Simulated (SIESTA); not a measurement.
## GaP under changes of volume

One of the cells (20.236 Å³/atom); the others are scaled copies at fixed shape and fractional positions:

```
Ga P
1.0
     3.84172    0.00000    0.00000
    -1.92086    3.32703    0.00000
     0.00000    0.00000    6.33293
Ga P
2 2
Direct
  0.33333 0.66667 0.00005
  0.66667 0.33333 0.50005
  0.33333 0.66667 0.37395
  0.66667 0.33333 0.87395
```

Measurements of this composition are mostly on another form, of space group No. 216.

```yaml
Program: SIESTA 5.4.2
Functional: PBE
Potentials_or_basis: PseudoDojo 0.4 standard (PBE files)
Basis: DZ (energy shift 0.005 Ry)
Grid_cutoff: 800 Ry
Energy_shift: 0.005 Ry
k_mesh: 8 × 8 × 4
Occupations: fermi-dirac, width 0.05 eV
Spin: no spin polarisation
```

| volume (Å³/atom) | energy over the lowest point (meV/atom) | pressure (GPa) | gap on the mesh (eV) | largest force (eV/Å) |
| --- | --- | --- | --- | --- |
| 19.022 | 89.46 | 12.7 | 1.98 | 0.101 |
| 19.427 | 60.78 | 10.1 | 1.91 | 0.093 |
| 19.831 | ? | ? | ? | ? |
| 20.236 | 21.62 | 5.6 | 1.76 | 0.074 |
| 20.641 | 10.03 | 3.7 | 1.69 | 0.064 |
| 21.046 | 2.96 | 2.0 | 1.53 | 0.057 |
| 21.450 | 0.00 | 0.4 | 1.37 | 0.050 |

Q: What does the run at 19.831 Å³/atom give?

A: Energy over the lowest point 38.35 meV/atom; pressure 7.7 GPa; gap on the mesh 1.84 eV; largest force 0.084 eV/Å.

Worked out: A Birch-Murnaghan fit of order 3 (a polynomial in V^(-2/3)) to the other rows has its minimum at 21.56 Å³/atom, just outside them, with B0 = V·E''(V) = 76 GPa and B' = 4.6 at fixed shape and positions, which overstates the stiffness. It gives 38.40 meV/atom at 19.831 Å³/atom, against the run's 38.35, and -dE/dV = 7.7 GPa, against 7.7. 

Energies are extrapolated to zero smearing.

Caveats: the basis has no polarisation orbitals; semicore shells carry a single zeta, which can move pressures by several GPa and volumes by a few percent; the basis of atomic orbitals isn't converged, which shifts pressures, moduli and gaps.

A mesh can miss the band edges. Spin-orbit coupling on Ga is left out.

Run times: 7 timed runs behind this (PBE single point; inputs of 4 atoms) needed 33 to 36 s of wall time each (median 34 s), on one thread of Arm Neoverse V1. Launch command of the longest: `siesta GaP.fdf > GaP.out 2>&1`. The hosts were shared, so the times are rough.
